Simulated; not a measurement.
# CdAg: one atom moved over a plane

Aim: for CdAg, map the energy of atom 1 (Cd) over a plane.

Method: DFT PBEsol, scalar-relativistic, plane waves, PAW.

### Step 1. The starting structure

It takes space group Pm-3m (No. 221, cubic). Conventional cell: a = 3.330 Å, b = 3.330 Å, c = 3.330 Å, α = 90.00°, β = 90.00°, γ = 90.00°. Cd (site symmetry m-3m) has 8 Ag at 2.88 Å in its first shell of neighbours. Ag (site symmetry m-3m) is surrounded by 8 Cd at 2.88 Å.

Structure file:

```
CELL_PARAMETERS angstrom
3.33000 0.00000 0.00000
0.00000 3.33000 0.00000
0.00000 0.00000 3.33000
ATOMIC_POSITIONS crystal
Cd 0.50000 0.50000 0.50000
Ag 0.00000 0.00000 0.00000
```

No relaxation comes first: the listed cell is the starting point.

### Step 2. Zero of the scan

Input file input.yaml:

```yaml
crystal:
  lattice:
    - [3.33, 0.0, 0.0]
    - [0.0, 3.33, 0.0]
    - [0.0, 0.0, 3.33]
  atoms:
    - { symbol: Cd, position: [0.5, 0.5, 0.5] }
    - { symbol: Ag, position: [0.0, 0.0, 0.0] }
basis:
  ecutwfc: 420
kpoints:
  mp_grid: { grid: [14, 14, 14] }
hamiltonian:
  xc: pbesol
scf:
  occupations: { method: gaussian, width: 0.15 }
output:
  forces: true
  stress: true
  eigenvalues: true
```

Launch:

```bash
$ dft run input.yaml --threads 1 --pin off --max-ram 2560MiB --backend cpu --events-out ev --progress --plain --runs-dir out
```

The log of the run, shortened:

```text
Warning: RAYON_NUM_THREADS=1 ignored (pool sized by the plan → 1); use --threads N
[...]
Pseudopotentials: kind: paw
Pseudopotential: Cd, paw, valence charge 20, recommended cutoff 420 eV (normal), Cd.paw
Pseudopotential: Ag, paw, valence charge 19, recommended cutoff 420 eV (normal), Ag.paw
Functional definition: PBEsol
[...]
Crystal: 2 atoms, lattice volume = 36.926 Å³
Basis set: ecut = 420 eV, 739 PW (Γ), exchange–correlation on 48×48×48 points (8 copies of the dense FFT grid, shifted against one another)
Bands: 24, of which v1, the nominal top of the filled ones, is band 20 counted from 1 (19 counted from 0)
Symmetry: 48 space group operations
Space group: Pm-3m (ITA 221), of the structure as read, at distance tolerance 3.3e-5 Å
k-points: 120 of 2744
[...]
SCF iter   1: F=—  HF=-15706.471091 eV  |F-HF|=—  |Δ(HF+E_count)|=         —  Δρ=7.18e-3  dr2=1.52e-2  ethr=1.77e-3  ⟨swp⟩=5.1  Hψ=10775  notcnv=0
[...]
SCF iter   6: F=-15706.466909 eV  HF=-15706.466909 eV  |F-HF|=2.16e-8  |Δ(HF+E_count)|=   6.95e-8  Δρ=1.03e-5  dr2=4.01e-8  ethr=2.56e-10  ⟨swp⟩=5.3  Hψ=10305  notcnv=0
[...]
SCF converged after 6 iterations
Free energy (F): -15706.466909 eV
[...]
E sigma→0 (E₀):  -15706.464461 eV
Entropy (-TS):   -0.004895 eV (-2.447 meV/atom)
Fermi energy:    16.662303 eV
[...]
--- Forces (eV/Å), atoms counted from 1 ---
  atom   1  Cd     0.00000000    -0.00000000    -0.00000000
  atom   2  Ag    -0.00000000     0.00000000     0.00000000
[...]
--- Stress (GPa, compression-positive) ---
       -1.829876       0.000000       0.000000
       -0.000000      -1.829876       0.000000
        0.000000       0.000000      -1.829876
  P = ⅓ Tr σ = -1.8299 GPa (-18.299 kbar)
--- Band table (eV; the first three rows and the last of 120) ---
  k-point 0: bands = ["-86.1038", "-75.7319", "-47.1812", "-47.1812", "-47.1812", "-39.2237", "-39.2237", "-39.2237", "7.2703", "7.2703", "7.8057", "7.9849", "7.9849", "7.9849", "11.4767", "11.4767", "12.3675", "12.3675", "12.3675", "21.6106", "21.6106", "21.6106", "26.2297", "27.4337"]
[...]
```


The reference gives a free energy of -15706.4669 eV, pressure -1.83 GPa, largest force 0.000 eV/Å and gap on the mesh none (metal).

### Step 3. Setting up one atom moved over a plane

Atom 1 (Cd) is moved by p along (1.000, 0.000, 0.000) and q along (0.000, 1.000, 0.000) (Å), all else fixed; its images in the other cells move with it. Points alike by symmetry are run once.

### Step 4. p = -0.450, q = -0.450

input.yaml: that of step 2 with these lines changed.

```diff
@@ -6,3 +6,3 @@
   atoms:
-    - { symbol: Cd, position: [0.5, 0.5, 0.5] }
+    - { symbol: Cd, position: [0.3648648649, 0.3648648649, 0.5] }
     - { symbol: Ag, position: [0.0, 0.0, 0.0] }
```

Launch:

```bash
$ dft run input.yaml --threads 1 --pin off --max-ram 2560MiB --backend cpu --events-out ev --progress --plain --runs-dir out
```

The log of the run, shortened:

```text
Warning: RAYON_NUM_THREADS=1 ignored (pool sized by the plan → 1); use --threads N
[...]
[... 4 set-up lines as earlier in the session ...]
[...]
Crystal: 2 atoms, lattice volume = 36.926 Å³
Basis set: ecut = 420 eV, 739 PW (Γ), exchange–correlation on 48×48×48 points (8 copies of the dense FFT grid, shifted against one another)
Bands: 24, of which v1, the nominal top of the filled ones, is band 20 counted from 1 (19 counted from 0)
Symmetry: 4 space group operations
Space group: Amm2 (ITA 38), of the structure as read, at distance tolerance 3.3e-5 Å
k-points: 456 of 2744 (time reversal used)
[...]
SCF iter   1: F=—  HF=-15705.450221 eV  |F-HF|=—  |Δ(HF+E_count)|=         —  Δρ=7.46e-3  dr2=1.77e-2  ethr=1.77e-3  ⟨swp⟩=5.2  Hψ=41777  notcnv=0
[...]
SCF iter   7: F=-15705.445414 eV  HF=-15705.445414 eV  |F-HF|=1.09e-9  |Δ(HF+E_count)|=   2.86e-8  Δρ=4.06e-6  dr2=5.84e-9  ethr=2.56e-10  ⟨swp⟩=5.3  Hψ=38713  notcnv=0
[...]
SCF converged after 7 iterations
Free energy (F): -15705.445414 eV
[...]
E sigma→0 (E₀):  -15705.442021 eV
Entropy (-TS):   -0.006787 eV (-3.393 meV/atom)
Fermi energy:    16.683881 eV
[...]
--- Forces (eV/Å), atoms counted from 1 ---
  atom   1  Cd     2.97486324     2.97486324     0.00000000
  atom   2  Ag    -2.97484437    -2.97484437     0.00000000
[...]
--- Stress (GPa, compression-positive) ---
       10.958741      13.904983       0.000000
       13.904983      10.958741       0.000000
        0.000000       0.000000      24.828356
  P = ⅓ Tr σ = 15.5819 GPa (155.819 kbar)
--- Band table (eV; the first three rows and the last of 456) ---
  k-point 0: bands = ["-86.1832", "-75.8969", "-47.3020", "-47.2880", "-47.2312", "-39.4468", "-39.4327", "-39.3351", "6.9007", "7.1666", "7.3288", "7.6889", "7.9608", "7.9895", "11.0841", "11.3727", "11.9906", "12.1525", "12.4384", "21.7291", "22.5467", "22.6446", "25.3348", "26.5120"]
[...]
```

Wall time 41 s (1 thread of Arm Neoverse V1, shared host); peak memory 0.61 GiB.

### Step 5. At p = -0.450, q = 0.000

input.yaml: that of step 4 with these lines changed.

```diff
@@ -6,3 +6,3 @@
   atoms:
-    - { symbol: Cd, position: [0.3648648649, 0.3648648649, 0.5] }
+    - { symbol: Cd, position: [0.3648648649, 0.5, 0.5] }
     - { symbol: Ag, position: [0.0, 0.0, 0.0] }
```

Launch:

```bash
$ dft run input.yaml --threads 1 --pin off --max-ram 2560MiB --backend cpu --events-out ev --progress --plain --runs-dir out
```

The log of the run, shortened:

```text
Warning: RAYON_NUM_THREADS=1 ignored (pool sized by the plan → 1); use --threads N
[...]
[... 4 set-up lines as earlier in the session ...]
[...]
Crystal: 2 atoms, lattice volume = 36.926 Å³
Basis set: ecut = 420 eV, 739 PW (Γ), exchange–correlation on 48×48×48 points (8 copies of the dense FFT grid, shifted against one another)
Bands: 24, of which v1, the nominal top of the filled ones, is band 20 counted from 1 (19 counted from 0)
Symmetry: 8 space group operations
Space group: P4mm (ITA 99), of the structure as read, at distance tolerance 3.3e-5 Å
k-points: 288 of 2744 (time reversal used)
[...]
SCF iter   1: F=—  HF=-15706.123532 eV  |F-HF|=—  |Δ(HF+E_count)|=         —  Δρ=7.84e-3  dr2=1.89e-2  ethr=1.77e-3  ⟨swp⟩=5.1  Hψ=26030  notcnv=0
[...]
SCF iter   7: F=-15706.118226 eV  HF=-15706.118226 eV  |F-HF|=1.30e-9  |Δ(HF+E_count)|=   2.37e-8  Δρ=2.88e-6  dr2=2.82e-9  ethr=2.56e-10  ⟨swp⟩=5.0  Hψ=22814  notcnv=0
[...]
SCF converged after 7 iterations
Free energy (F): -15706.118226 eV
[...]
E sigma→0 (E₀):  -15706.115183 eV
Entropy (-TS):   -0.006085 eV (-3.043 meV/atom)
Fermi energy:    16.673138 eV
[...]
--- Forces (eV/Å), atoms counted from 1 ---
  atom   1  Cd     1.52074308     0.00000000     0.00000000
  atom   2  Ag    -1.52073645    -0.00000000     0.00000000
[...]
--- Stress (GPa, compression-positive) ---
        0.425645      -0.000000       0.000000
       -0.000000       7.490847       0.000000
        0.000000       0.000000       7.490847
  P = ⅓ Tr σ = 5.1358 GPa (51.358 kbar)
--- Band table (eV; the first three rows and the last of 288) ---
  k-point 0: bands = ["-86.1365", "-75.8100", "-47.2199", "-47.2199", "-47.2140", "-39.3219", "-39.3219", "-39.2790", "7.0872", "7.2653", "7.7504", "7.7946", "7.9732", "7.9732", "11.2107", "11.4822", "12.1874", "12.1874", "12.3566", "21.6575", "21.6575", "22.5269", "25.5732", "27.0938"]
[...]
```

Run time: 23 s. Hardware: 1 thread of Arm Neoverse V1, shared host; peak memory 0.5 GiB.

### Step 6. p = -0.450, q = -0.225

input.yaml: that of step 5 with these lines changed.

```diff
@@ -6,3 +6,3 @@
   atoms:
-    - { symbol: Cd, position: [0.3648648649, 0.5, 0.5] }
+    - { symbol: Cd, position: [0.3648648649, 0.4324324324, 0.5] }
     - { symbol: Ag, position: [0.0, 0.0, 0.0] }
```

Launch:

```bash
$ dft run input.yaml --threads 1 --pin off --max-ram 2560MiB --backend cpu --events-out ev --progress --plain --runs-dir out
```

The log of the run, shortened:

```text
[...]
SCF converged after 7 iterations
Free energy (F): -15705.949652 eV
[...]
E sigma→0 (E₀):  -15705.946383 eV
Entropy (-TS):   -0.006538 eV (-3.269 meV/atom)
Fermi energy:    16.672795 eV
[...]
--- Forces (eV/Å), atoms counted from 1 ---
  atom   1  Cd     1.87782436     1.49794955     0.00000000
  atom   2  Ag    -1.87781644    -1.49794173     0.00000000
[...]
--- Stress (GPa, compression-positive) ---
        3.063839       6.952888       0.000000
        6.952888       8.541431       0.000000
        0.000000       0.000000      11.803518
  P = ⅓ Tr σ = 7.8029 GPa (78.029 kbar)
--- Band table (eV; the first three rows and the last of 800) ---
  k-point 0: bands = ["-86.1471", "-75.8321", "-47.2463", "-47.2356", "-47.2109", "-39.3537", "-39.3515", "-39.2920", "7.0518", "7.2306", "7.6246", "7.7688", "7.9681", "7.9984", "11.1907", "11.4378", "12.1308", "12.1781", "12.3794", "21.6775", "21.8972", "22.5470", "25.5378", "26.9415"]
[...]
```

It took 64 s on 1 thread of Arm Neoverse V1, shared host; peak memory 0.84 GiB.

### Step 7. At p = -0.225, q = 0.000

input.yaml: that of step 6 with these lines changed.

```diff
@@ -6,3 +6,3 @@
   atoms:
-    - { symbol: Cd, position: [0.3648648649, 0.4324324324, 0.5] }
+    - { symbol: Cd, position: [0.4324324324, 0.5, 0.5] }
     - { symbol: Ag, position: [0.0, 0.0, 0.0] }
```

Launch:

```bash
$ dft run input.yaml --threads 1 --pin off --max-ram 2560MiB --backend cpu --events-out ev --progress --plain --runs-dir out
```

The log of the run, shortened:

```text
[...]
SCF converged after 6 iterations
Free energy (F): -15706.378551 eV
[...]
E sigma→0 (E₀):  -15706.375865 eV
Entropy (-TS):   -0.005372 eV (-2.686 meV/atom)
Fermi energy:    16.668952 eV
[...]
--- Forces (eV/Å), atoms counted from 1 ---
  atom   1  Cd     0.78248087     0.00000000     0.00000000
  atom   2  Ag    -0.78242607     0.00000000     0.00000000
[...]
--- Stress (GPa, compression-positive) ---
       -1.221344      -0.000000       0.000000
       -0.000000       0.529511       0.000000
        0.000000       0.000000       0.529511
  P = ⅓ Tr σ = -0.0541 GPa (-0.541 kbar)
--- Band table (eV; the first three rows and the last of 288) ---
  k-point 0: bands = ["-86.1114", "-75.7525", "-47.1902", "-47.1902", "-47.1891", "-39.2496", "-39.2496", "-39.2385", "7.2257", "7.2709", "7.8021", "7.9300", "7.9818", "7.9818", "11.4033", "11.4743", "12.3196", "12.3196", "12.3576", "21.6237", "21.6237", "21.8473", "26.0900", "27.2933"]
[...]
```

It took 24 s on 1 thread of Arm Neoverse V1, shared host; peak memory 0.5 GiB.

### Step 8. At p = -0.225, q = -0.225

input.yaml: that of step 7 with these lines changed.

```diff
@@ -6,3 +6,3 @@
   atoms:
-    - { symbol: Cd, position: [0.4324324324, 0.5, 0.5] }
+    - { symbol: Cd, position: [0.4324324324, 0.4324324324, 0.5] }
     - { symbol: Ag, position: [0.0, 0.0, 0.0] }
```

Launch:

```bash
$ dft run input.yaml --threads 1 --pin off --max-ram 2560MiB --backend cpu --events-out ev --progress --plain --runs-dir out
```

The log of the run, shortened:

```text
Warning: RAYON_NUM_THREADS=1 ignored (pool sized by the plan → 1); use --threads N
[...]
[... 4 set-up lines as earlier in the session ...]
[...]
Crystal: 2 atoms, lattice volume = 36.926 Å³
Basis set: ecut = 420 eV, 739 PW (Γ), exchange–correlation on 48×48×48 points (8 copies of the dense FFT grid, shifted against one another)
Bands: 24, of which v1, the nominal top of the filled ones, is band 20 counted from 1 (19 counted from 0)
[... 2 set-up lines as earlier in the session ...]
k-points: 456 of 2744 (time reversal used)
[...]
SCF iter   1: F=—  HF=-15706.275101 eV  |F-HF|=—  |Δ(HF+E_count)|=         —  Δρ=7.54e-3  dr2=1.74e-2  ethr=1.77e-3  ⟨swp⟩=5.1  Hψ=40964  notcnv=0
[...]
SCF iter   7: F=-15706.270216 eV  HF=-15706.270216 eV  |F-HF|=1.36e-9  |Δ(HF+E_count)|=   2.34e-8  Δρ=3.00e-6  dr2=2.96e-9  ethr=2.56e-10  ⟨swp⟩=5.0  Hψ=36997  notcnv=0
[...]
SCF converged after 7 iterations
Free energy (F): -15706.270216 eV
[...]
E sigma→0 (E₀):  -15706.267272 eV
Entropy (-TS):   -0.005888 eV (-2.944 meV/atom)
Fermi energy:    16.671688 eV
[...]
--- Forces (eV/Å), atoms counted from 1 ---
  atom   1  Cd     0.96032550     0.96032550     0.00000000
  atom   2  Ag    -0.96032315    -0.96032315     0.00000000
[...]
--- Stress (GPa, compression-positive) ---
        1.240574       3.464859       0.000000
        3.464859       1.240574       0.000000
        0.000000       0.000000       3.366605
  P = ⅓ Tr σ = 1.9493 GPa (19.493 kbar)
--- Band table (eV; the first three rows and the last of 456) ---
  k-point 0: bands = ["-86.1201", "-75.7736", "-47.2080", "-47.2012", "-47.1904", "-39.2778", "-39.2769", "-39.2514", "7.1970", "7.2480", "7.7932", "7.8392", "7.9776", "8.0026", "11.3667", "11.4393", "12.2659", "12.2818", "12.3605", "21.6386", "21.8369", "21.8859", "25.9814", "27.1876"]
[...]
```

It took 40 s on 1 thread of Arm Neoverse V1, shared host; peak memory 0.61 GiB.

### Step 9. All points together

Energy above the undisturbed cell in eV/cell; points alike by symmetry are filled in, and a dash was not computed:

```
 p \ q  -0.450  -0.225  0.000  0.225  0.450
-0.450   1.021   0.517  0.349  0.517  1.021
-0.225   0.517   0.197  0.088  0.197  0.517
 0.000   0.349   0.088  0.000  0.088  0.349
 0.225   0.517   0.197  0.088  0.197  0.517
 0.450   1.021   0.517  0.349  0.517  1.021
```

Pressure in GPa:

```csv
p \ q,-0.450,-0.225,0.000,0.225,0.450
-0.450,15.6,7.8,5.1,7.8,15.6
-0.225,7.8,1.9,-0.1,1.9,7.8
0.000,5.1,-0.1,-1.8,-0.1,5.1
0.225,7.8,1.9,-0.1,1.9,7.8
0.450,15.6,7.8,5.1,7.8,15.6
```

### Step 10. Outcome

| quantity | value |
| --- | --- |
| highest point | 1.021 eV/cell at (p, q) = (-0.450, -0.450) |
| lowest point away from the origin | 0.088 eV/cell at (-0.225, 0.000) |

In words: No computed point lies below the origin. 
